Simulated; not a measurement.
# MnSb (P6_3/mmc): bands and what follows from them, part 2 of 2

Aim: the bands of MnSb (P6_3/mmc) near the Fermi level, with what follows from them: the Fermi surface and transport coefficients.

DFT PBE, scalar-relativistic, plane waves, PAW.

## 3. States of the whole zone by energy, transport at constant relaxation time

Contents of input.yaml:

```yaml
crystal:
  lattice:
    - [4.1299975144, 0.0, 0.0]
    - [-2.0649987572, 3.576682765, 0.0]
    - [0.0, 0.0, 5.7999994997]
  atoms:
    - { symbol: Mn, position: [0.0, 0.0, 0.0], spin: 3.77 }
    - { symbol: Mn, position: [0.0, 0.0, 0.5], spin: 3.77 }
    - { symbol: Sb, position: [0.3333333333, 0.6666666667, 0.25] }
    - { symbol: Sb, position: [0.6666666667, 0.3333333333, 0.75] }
basis:
  ecutwfc: 420
  ecutrho_ratio: 4
kpoints:
  mp_grid: { grid: [10, 10, 6] }
hamiltonian:
  xc: pbe
scf:
  occupations: { method: gaussian, width: 0.05 }
  lower_state_search: "off"
output:
  forces: true
  stress: true
  eigenvalues: true
  populations: true
  states_by_energy: { minimum_broadening: 0.05 }
magnetization:
  spin_polarized: true
checkpoint:
  read: start.run
  write: ck
  compress: false
  write_wavefunctions: false
  write_every: 100000
```

The run starts from a saved state of the same cell, the folder start.run.

Launch:

```bash
$ dft run input.yaml --threads 4 --pin off --max-ram 9216MiB --backend cpu --events-out ev --progress --plain --runs-dir out
```

Output:

```text
Warning: RAYON_NUM_THREADS=4 ignored (pool sized by the plan → 4); use --threads N
Engine: dft, x86_64-unknown-linux-gnu
Pseudopotentials: kind: paw
Pseudopotential: Mn, paw, valence charge 15, recommended cutoff 420 eV (normal), Mn.paw
Pseudopotential: Sb, paw, valence charge 15, recommended cutoff 420 eV (normal), Sb.paw
Functional definition: PBE
  parameter kappa = 0.804
  parameter beta = 0.06672455060314922
  exchange = pbe_x(kappa = kappa, mu = beta*pi^2/3)
  correlation = pbe_c(beta = beta)
Crystal: 4 atoms, lattice volume = 85.676 Å³
Basis set: ecut = 420 eV, 1651 PW (Γ), exchange–correlation on 60×60×80 points (8 copies of the dense FFT grid, shifted against one another)
Bands: 41, of which v1, the nominal top of the filled ones, is band 30 counted from 1 (29 counted from 0)
Symmetry: 24 space group operations
Space group: P63/mmc (ITA 194), of the structure as read, at distance tolerance 4.4e-5 Å
Magnetic group: BNS 194.263 (UNI 1493), of the structure as read, at distance tolerance 4.4e-5 Å
k-points: 56 of 600
Non-local potential: Mn, projectors of the file, l = 0: 3, l = 1: 2, l = 2: 3, l = 3: 1
Non-local potential: Sb, projectors of the file, l = 0: 2, l = 1: 2, l = 2: 2, l = 3: 2
PAW form: soft (Blöchl's): semilocal exchange-correlation on the pseudo side does not see the compensation charge
PAW one-centre angular grid: Mn, 590 points (default); XC on 64 Gauss nodes
PAW one-centre angular grid: Sb, 590 points (default); XC on 64 Gauss nodes
Initial density: read from a saved state, or passed on in memory by an earlier SCF of this step, an earlier step, the calling program or the single point that the run made first
Starting moments: Σ|m| = 7.54 μB on 2 of 4 sites; this step starts from the density that it was given
Initial wavefunctions: pseudopotential atomic-orbital guess
Functional: x = pbe(κ = 0.804, μ = 0.2195149727645171), c = pbe(β = 0.06672455060314922)
iter 1 solved again at ethr=1.67e-7 eV; its pass at ethr=3.10e-3 eV (dr2=1.00e-4 eV) is discarded
SCF iter   1: F=—  HF=-20766.651051 eV  |F-HF|=—  |Δ(HF+E_count)|=         —  Δρ=3.13e-7 (↑3.13e-7 ↓2.71e-7)  dr2=3.27e-10  dr2_m=2.27e-12  M=6.694 μB ∫|m|=7.560 μB  β_m=0.30  ethr=1.67e-7  ⟨swp⟩=3.1  Hψ=30609  notcnv=0
eigensolver tolerance schedule: the retry pair's looser diagonalisation over-reported the residual by 306398.05 of it (diagonalisation noise at an unbounded share of the residual, at the tolerance the schedule requests for it); recorded, not acted on — ethr = c·dr2/N_el stays at c = 1.0e-1
preconditioner: auto → Kerker (q_TF=auto, 2.571 Å⁻¹)  [metal: Δε(μ)=0.002 eV  Ē_g=7.393 eV  σ=0.050 eV  W_gap=0.03  n_scr=22 (ndim 8)  ℏωp=19.7 eV  f_vac=0.003  D(μ)=1.88/eV (n_scr^D=8)]
spin=Collinear: Kerker preconditioning applied to the charge; magnetization (m = ρ↑ − ρ↓) channel mixes plain (no charge-response kernel on spin).
SCF iter   2: F=—  HF=-20766.651051 eV  |F-HF|=—  |Δ(HF+E_count)|=   4.30e-7  Δρ=1.31e-7 (↑1.11e-7 ↓1.31e-7)  dr2=5.86e-11  dr2_m=3.97e-13  M=6.694 μB ∫|m|=7.560 μB  β_m=0.27  ethr=1.00e-12  ⟨swp⟩=7.2  Hψ=19124  notcnv=0
SCF iter   3: F=-20766.651051 eV  HF=-20766.651051 eV  |F-HF|=0.00e0  |Δ(HF+E_count)|=  7.28e-12  Δρ=7.86e-8 (↑7.65e-8 ↓7.86e-8)  dr2=2.21e-11  dr2_m=3.54e-13  M=6.694 μB ∫|m|=7.560 μB  ethr=1.00e-12  ⟨swp⟩=1.0  Hψ=9664  notcnv=0
SCF 1 converged in 3 iterations: F = -20766.651051 eV  dr2 = 2.21e-11
NSCF: frozen V_eff on 8 k-points
SCF converged after 3 iterations
Magnetization: 6.6942 μB (33.3471 up, 26.6529 down)
Absolute magnetization: 7.5670 μB (∫|ρ↑−ρ↓|, with the PAW one-centre terms)
Spin contamination: 0.3245 ħ² per cell (⟨S²⟩ above its minimum at these occupations)
Per-site moments (μB) at R_I (Å): [(3.4255783823436166, 1.1511725918713778), (3.4255783823436143, 1.1511725918713778), (-0.12305595803104123, 1.1511725918713778), (-0.12305595803104118, 1.1511725918713778)]
Free energy (F): -20766.651051 eV
Harris-Foulkes:  -20766.651051 eV  (|F-HF|=0.00e0)
Internal energy: -20766.648701 eV  (E = F + TS)
E sigma→0 (E₀):  -20766.649876 eV
Entropy (-TS):   -0.002350 eV (-0.588 meV/atom)
Fermi energy:    12.181281 eV
--- Per-component energies (eV) ---
  E_band       = -831.830278
  E_kinetic    = 1019.829712
  E_local      = -7386.541208  (includes V_loc(G=0)·N_el)
  E_nonlocal   = 1222.168348
  E_hartree    = 3198.832001
  E_xc         = -501.264380
  E_vxc        = -479.672663  (∫ρ·V_xc dr)
  E_paw        = -11762.454762  (= ΣΔE_a)
  E_vpaw       = -1605.278334  (= ΣTr[D̂ρ^β])
  E_aug_tail   = -0.000022  (compensation charges beyond the density's cutoff)
  E_ewald      = -6557.218390
  E_smearing   = -0.002350  (= −TS)
  E_closure    = -0.000000  (closes the sum)
  Σ components = -20766.651051   (vs F -20766.651051, Δ=0.00e0)
--- Forces (eV/Å), atoms counted from 1 ---
  atom   1  Mn     0.00000000    -0.00000000     0.00000000
  atom   2  Mn     0.00000000     0.00000000     0.00000000
  atom   3  Sb     0.00000000     0.00000000    -0.00000000
  atom   4  Sb    -0.00000000     0.00000000     0.00000000
  max |Σ_I F_I| component: 1.73e-18 eV/Å
--- Stress (GPa, compression-positive) ---
       -2.239811      -0.000000       0.000000
       -0.000000      -2.239811      -0.000000
        0.000000      -0.000000      -4.050578
  P = ⅓ Tr σ = -2.8434 GPa (-28.434 kbar)
--- Band table (eV; the first three rows and the last of 112) ---
  k-point 0 ↑: bands = ["-68.9103", "-68.9037", "-37.7521", "-37.7521", "-37.7449", "-37.7449", "-37.5312", "-37.4538", "-16.6926", "-16.6926", "-16.6709", "-16.6701", "-16.6701", "-16.6695", "-16.6593", "-16.6593", "-16.6581", "-16.6581", "0.5851", "3.5533", "6.5031", "8.2995", "8.2995", "8.9349", "9.2496", "9.2496", "9.5423", "9.5423", "10.2778", "10.2778", "11.6191", "12.6839", "12.6839", "14.4781", "14.4781", "14.7548", "15.2325", "16.5450", "17.8411", "17.8411", "19.4100"]
  k-point 1 ↑: bands = ["-68.9098", "-68.9042", "-37.7516", "-37.7516", "-37.7453", "-37.7453", "-37.5260", "-37.4590", "-16.6914", "-16.6914", "-16.6723", "-16.6723", "-16.6708", "-16.6695", "-16.6585", "-16.6585", "-16.6579", "-16.6579", "0.7015", "3.1238", "7.0650", "8.3701", "8.3701", "8.9993", "9.2943", "9.2943", "9.4558", "9.4558", "10.1357", "10.1357", "11.4962", "12.9098", "12.9098", "13.9670", "14.4340", "14.4340", "15.4473", "16.9579", "17.7236", "17.7236", "18.8741"]
  k-point 2 ↑: bands = ["-68.9086", "-68.9054", "-37.7503", "-37.7503", "-37.7467", "-37.7467", "-37.5119", "-37.4732", "-16.6879", "-16.6879", "-16.6773", "-16.6773", "-16.6705", "-16.6698", "-16.6575", "-16.6575", "-16.6574", "-16.6574", "1.0463", "2.3360", "8.1647", "8.5729", "8.5729", "9.1258", "9.2079", "9.2079", "9.4219", "9.4219", "9.8640", "9.8640", "11.2968", "12.6196", "13.4110", "13.4110", "14.2690", "14.2690", "16.0204", "17.2328", "17.5655", "17.5655", "18.1092"]
  k-point 55 ↓: bands = ["-65.2523", "-65.2523", "-34.1114", "-34.1114", "-34.1109", "-34.1109", "-34.0144", "-34.0144", "-16.7133", "-16.7133", "-16.7084", "-16.7084", "-16.6912", "-16.6912", "-16.6838", "-16.6838", "-16.6818", "-16.6818", "2.9601", "2.9601", "7.6071", "7.6071", "8.3341", "8.3341", "10.8718", "10.8718", "12.6139", "12.6139", "12.9022", "12.9022", "13.2054", "13.2054", "13.6063", "13.6063", "16.1110", "16.1110", "18.1285", "18.1285", "19.1608", "19.1608", "20.3074"]
--- Löwdin populations: 4 sites ---
  site symbol       q [e]    m [muB]
     0     Mn     14.3794     3.5911
     1     Mn     14.3794     3.5911
     2     Sb     15.4486    -0.2557
     3     Sb     15.4486    -0.2557
  spilling = 0.005736 (of n_electrons = 60.000000)
```

Run time: 3.6 min. Hardware: 4 threads of Intel Xeon 6975P-C (Granite Rapids), shared host; peak memory 1.4 GiB.

Result: volume 21.419 Å³/atom, pressure -2.84 GPa, no gap, spin moments in the atoms' spheres Mn 3.43; Sb -0.12 μB.

A script then sums the file of states by energy over Fermi windows, for rigid-band transport at a constant relaxation time τ. Negative carriers are holes, and the chemical potential counts from the run's Fermi level:

```
T (K)  electrons added (10¹⁹ cm⁻³)  chemical potential (eV)  σ/τ xx (10²⁰/Ω m s)  Seebeck xx (μV/K)  Seebeck zz (μV/K)  Lorenz xx (10⁻⁸ V²/K²)
  600                            0                   -0.005                 4.58                  7                 -3                    2.40
  600                            1                   -0.005                 4.58                  7                 -3                    2.40
  600                           -1                   -0.006                 4.58                  7                 -3                    2.40
  600                           10                   -0.002                 4.57                  7                 -3                    2.40
  600                          -10                   -0.009                 4.59                  7                 -3                    2.40
  600                          100                    0.034                 4.48                  8                 -2                    2.41
  600                         -100                   -0.044                 4.67                  6                 -4                    2.38
  900                            0                   -0.006                 4.55                  9                 -4                    2.34
  900                            1                   -0.006                 4.55                  9                 -4                    2.34
  900                           -1                   -0.007                 4.55                  9                 -4                    2.34
  900                           10                   -0.002                 4.54                  9                 -4                    2.35
  900                          -10                   -0.010                 4.56                  9                 -4                    2.34
  900                          100                    0.032                 4.47                 10                 -3                    2.37
  900                         -100                   -0.045                 4.63                  8                 -6                    2.32
```

## 4. Results

This closing draws on all 2 parts.

| quantity | value |
| --- | --- |
| Fermi-surface area, spins summed | 21.85 Å⁻² |
| resistivity × mean free path, xx and zz | 1.67, 1.06 × 10⁻¹⁵ Ω m² |
| largest S²σ/τ along x | at 900 K with 100 × 10¹⁹ cm⁻³ electrons, S = 10 μV/K |

**Reading.** Among the cases computed, S²σ/τ along x is largest at 900 K for electron doping of 100 × 10¹⁹ cm⁻³. That is the edge of the range tried, not a located peak. The bands are those of the fully ordered magnet at every temperature, also above its ordering point. Spin–orbit coupling is left out, though the cell holds Sb; it can open a gap where p bands cross.
